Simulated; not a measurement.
# C2H8Si2: a spread of methods and bases, part 2 of 2

Gaussian basis; the settings change from run to run. The steps go on from the part before.

## (9) RPBE/def2-TZVP

Set apart from the defaults: D3(BJ) with three-body dispersion, the search for lower states set to off.

Contents of in.yaml:

```yaml
crystal:
  periodic: [false, false, false]
  atoms:
    - {symbol: C, position_ang: [-0.885889, 0.473397, -0.627506]}
    - {symbol: C, position_ang: [-0.169972, 0.978184, 0.654547]}
    - {symbol: Si, position_ang: [1.355751, -0.164802, 0.594877]}
    - {symbol: Si, position_ang: [-0.257772, -1.327405, -0.611269]}
    - {symbol: H, position_ang: [-0.470871, 0.971977, -1.509345]}
    - {symbol: H, position_ang: [-1.965353, 0.639269, -0.636509]}
    - {symbol: H, position_ang: [-0.758299, 0.716502, 1.539905]}
    - {symbol: H, position_ang: [-0.001076, 2.056867, 0.681986]}
    - {symbol: H, position_ang: [1.954308, -0.600847, 1.886311]}
    - {symbol: H, position_ang: [2.434908, 0.406328, -0.259633]}
    - {symbol: H, position_ang: [-0.042268, -2.005394, -1.918971]}
    - {symbol: H, position_ang: [-1.116466, -2.199078, 0.239506]}
basis:
  gaussian: {orbitals: def2-TZVP}
hamiltonian: {xc: {name: RPBE}, dispersion: d3bjatm}
scf: {lower_state_search: off}
```

On the command line:

```console
> dft run in.yaml --threads 4 --pin off --events-out ev --progress --plain --max-ram 10444MiB
```

What it wrote:

```text
Functional definition: RPBE
  name "RPBE"
  cite "Hammer, Hansen & Nørskov, Phys. Rev. B 59, 7413 (1999) doi:10.1103/PhysRevB.59.7413"
  cite "Perdew, Burke & Ernzerhof, Phys. Rev. Lett. 77, 3865 (1996) doi:10.1103/PhysRevLett.77.3865"
  parameter kappa = 0.804
  parameter beta = 0.06672455060314922
  exchange = rpbe_x(kappa = kappa, mu = beta*pi^2/3)
  correlation = pbe_c(beta = beta)
these checks for a lower state are left out or cut short: stability, starts, cluster_reference, orbital_swaps, neighbouring_geometries, increment
1216 factors; their error is unknown
mean field evaluation 1: about -17946.1546 eV, gradient 7.2e1 eV
mean field evaluation 2: about -17900.0842 eV, gradient 1.4e2 eV
mean field evaluation 4: about -17958.9900 eV, gradient 5.5e0 eV
mean field evaluation 8: about -17959.0745 eV, gradient 3.8e-1 eV
mean field evaluation 16: about -17959.0748 eV, gradient 2.1e-5 eV
mean field -17959.07478150 eV, -659.9838251221 hartree, gradient 4.6e-6 eV, S^2 0.000000; 0 other end points of the search recorded, 0 dependent functions left out
reference -17959.07482941 eV, -659.9838268825 hartree; 24, 24 occupied and 160, 160 virtual orbitals, 1216 factors
Total energy: -17960.83840660 eV, -660.0486371489 hartree
Checks for a lower state left out: stability, starts, cluster_reference, orbital_swaps, neighbouring_geometries, increment
```

Run time: 1 s. Hardware: 4 threads of AMD EPYC 7R13, shared host.

## (10) wB97X-V/def2-TZVP

Set apart from the defaults: atoms shaken by 0.15 Å, finite nuclei.

Contents of in.yaml:

```yaml
crystal:
  periodic: [false, false, false]
  atoms:
    - {symbol: C, position_ang: [-0.991001, 0.638869, -0.418585]}
    - {symbol: C, position_ang: [0.073960, 0.774200, 0.540275]}
    - {symbol: Si, position_ang: [1.507033, 0.085361, 0.462853]}
    - {symbol: Si, position_ang: [-0.323812, -1.357845, -0.469341]}
    - {symbol: H, position_ang: [-0.499525, 0.874068, -1.610113]}
    - {symbol: H, position_ang: [-1.899976, 0.590450, -0.359703]}
    - {symbol: H, position_ang: [-0.714847, 0.949302, 1.585809]}
    - {symbol: H, position_ang: [0.010738, 1.954983, 0.512697]}
    - {symbol: H, position_ang: [2.197460, -0.560750, 1.582198]}
    - {symbol: H, position_ang: [2.369111, 0.156567, -0.084568]}
    - {symbol: H, position_ang: [-0.220280, -1.646484, -1.953884]}
    - {symbol: H, position_ang: [-1.216940, -2.298897, 0.330213]}
basis:
  gaussian: {orbitals: def2-TZVP, nuclear_model: gaussian}
hamiltonian: {xc: {name: wB97X-V}}
output: {forces: true}
```

Same command.

What it wrote:

```text
Functional definition: wB97X-V
  name "wB97X-V"
  cite "Mardirossian & Head-Gordon, Phys. Chem. Chem. Phys. 16, 9904 (2014) doi:10.1039/C3CP54374A"
  cite "Becke, J. Chem. Phys. 107, 8554 (1997) doi:10.1063/1.475007"
  cite "Vydrov & Van Voorhis, J. Chem. Phys. 133, 244103 (2010) doi:10.1063/1.3521275"
  parameter omega = 0.3/bohr
  parameter cx = 0.167
  parameter cx1 = 0.603
  parameter cx2 = 1.194
  parameter css0 = 0.556
  parameter css1 = -0.257
  parameter cos0 = 1.219
  parameter cos1 = -1.850
  parameter b = 6.0
  parameter c = 0.01
  exchange = spin_sum(e_x_unif_sr(omega)*poly(b97_u_x, 1 - cx, cx1, cx2)) + cx*exact_x_sr(omega) + exact_x_lr(omega)
  correlation = spin_sum(e_c_pw_same_spin*poly(b97_u_same, css0, css1))
      + integral(e_c_pw_opposite_spin*poly(b97_u_opposite, cos0, cos1)) + vv10(b, c)
1216 factors; their error is unknown
350 factors; integrals over basis functions are off by at most 1.3e-5 eV
mean field evaluation 1: about -17941.3484 eV, gradient 4.8e1 eV
mean field evaluation 2: about -17941.9290 eV, gradient 4.5e1 eV
mean field evaluation 4: about -17946.8103 eV, gradient 6.3e-1 eV
mean field evaluation 8: about -17946.8482 eV, gradient 3.5e-1 eV
mean field evaluation 16: about -17946.8484 eV, gradient 9.4e-5 eV
mean field -17946.84840509 eV, -659.5345140763 hartree, gradient 2.3e-5 eV, S^2 0.000000; 0 other end points of the search recorded, 0 dependent functions left out
the calculation of the forces begins
reference -17946.84840271 eV, -659.5345139890 hartree; 24, 24 occupied and 160, 160 virtual orbitals, 1216 factors
Total energy: -17946.84840271 eV, -659.5345139890 hartree
Atom 0 at    -0.991001     0.638869    -0.418585 Å, force    11.581300    -5.181564    -7.904752 eV/Å
Atom 1 at     0.073960     0.774200     0.540275 Å, force   -11.173363    12.526056     6.263442 eV/Å
Atom 2 at     1.507033     0.085361     0.462853 Å, force   -13.830386    -9.757883    13.170718 eV/Å
Atom 3 at    -0.323812    -1.357845    -0.469341 Å, force     0.042224     1.359269    -1.130438 eV/Å
Atom 4 at    -0.499525     0.874068    -1.610113 Å, force    -2.060420    -0.253392     3.338187 eV/Å
Atom 5 at    -1.899976     0.590450    -0.359703 Å, force   -10.070040     0.692120     1.244286 eV/Å
Atom 6 at    -0.714847     0.949302     1.585809 Å, force     3.150863    -1.436876    -2.008555 eV/Å
Atom 7 at     0.010738     1.954983     0.512697 Å, force     1.672588    -0.825063     0.636665 eV/Å
Atom 8 at     2.197460    -0.560750     1.582198 Å, force    -0.366648     0.121102     1.171780 eV/Å
Atom 9 at     2.369111     0.156567    -0.084568 Å, force    20.773460     3.280447   -14.840498 eV/Å
Atom 10 at    -0.220280    -1.646484    -1.953884 Å, force    -0.192133    -0.710959     0.417398 eV/Å
Atom 11 at    -1.216940    -2.298897     0.330213 Å, force     0.472555     0.186742    -0.358233 eV/Å
Dipole moment:     0.007762     0.315755     0.142240 e Å
```

Run time: 7 s. Hardware: 4 threads of AMD EPYC 7R13, shared host; peak memory 0.6 GiB.

Largest force 25.740 eV/Å, dipole 1.66 D.

## (11) The runs in one table

| level | charge | multiplicity | geometry | functions | energy (eV) | time |
| --- | --- | --- | --- | --- | --- | --- |
| wB97/aug-cc-pVDZ | 0 | 1 | relaxed | 172 | -17958.204 | 25 s |
| B97/cc-pVDZ | 0 | 1 | relaxed | 104 | -17956.197 | 3.6 s |
| B97/cc-pVDZ | 0 | 1 | relaxed | 104 | -17956.197 | 3.6 s |
| PBE-QIDH/def2-TZVPD | 1 | 2 | shaken | 232 | -17961.072 | 33 s |
| PBE0-DH/def2-TZVPD | 0 | 1 | relaxed | 232 | -17950.062 | 11 s |
| PBE/def2-TZVPP | 1 | 2 | relaxed | 258 | -17940.043 | 8 s |
| r2SCAN0/def2-TZVPD | 0 | 1 | relaxed | 232 | -17957.203 | 19 s |
| RPBE/def2-TZVP | 0 | 1 | relaxed | 184 | -17960.838 | 1 s |
| wB97X-V/def2-TZVP | 0 | 1 | shaken | 184 | -17946.848 | 7 s |

## (12) Outcome

The summary covers parts 1 to 2.

| quantity | value |
| --- | --- |
| runs | 9 |
| quickest | RPBE/def2-TZVP, 1 s |
| slowest | PBE-QIDH/def2-TZVPD, 33 s |
| spread of total energies, same state and geometry | 10.8 eV |
| dipole, same state and geometry | 0.60 to 0.70 D |

In words: PBE-QIDH/def2-TZVPD took 33 times as long as RPBE/def2-TZVP. The jobs differ in tasks and options as well as level. The totals spread over 11 eV; they can't be compared across methods or bases. At the PBE0-D4/def2-TZVP geometry and in the same state, the sound runs without point charges leave forces up to 0.40 eV/Å (B97/cc-pVDZ), against 25.7 eV/Å where the atoms were moved. At that geometry and state the dipole changes by 16 % between the lowest and highest value.
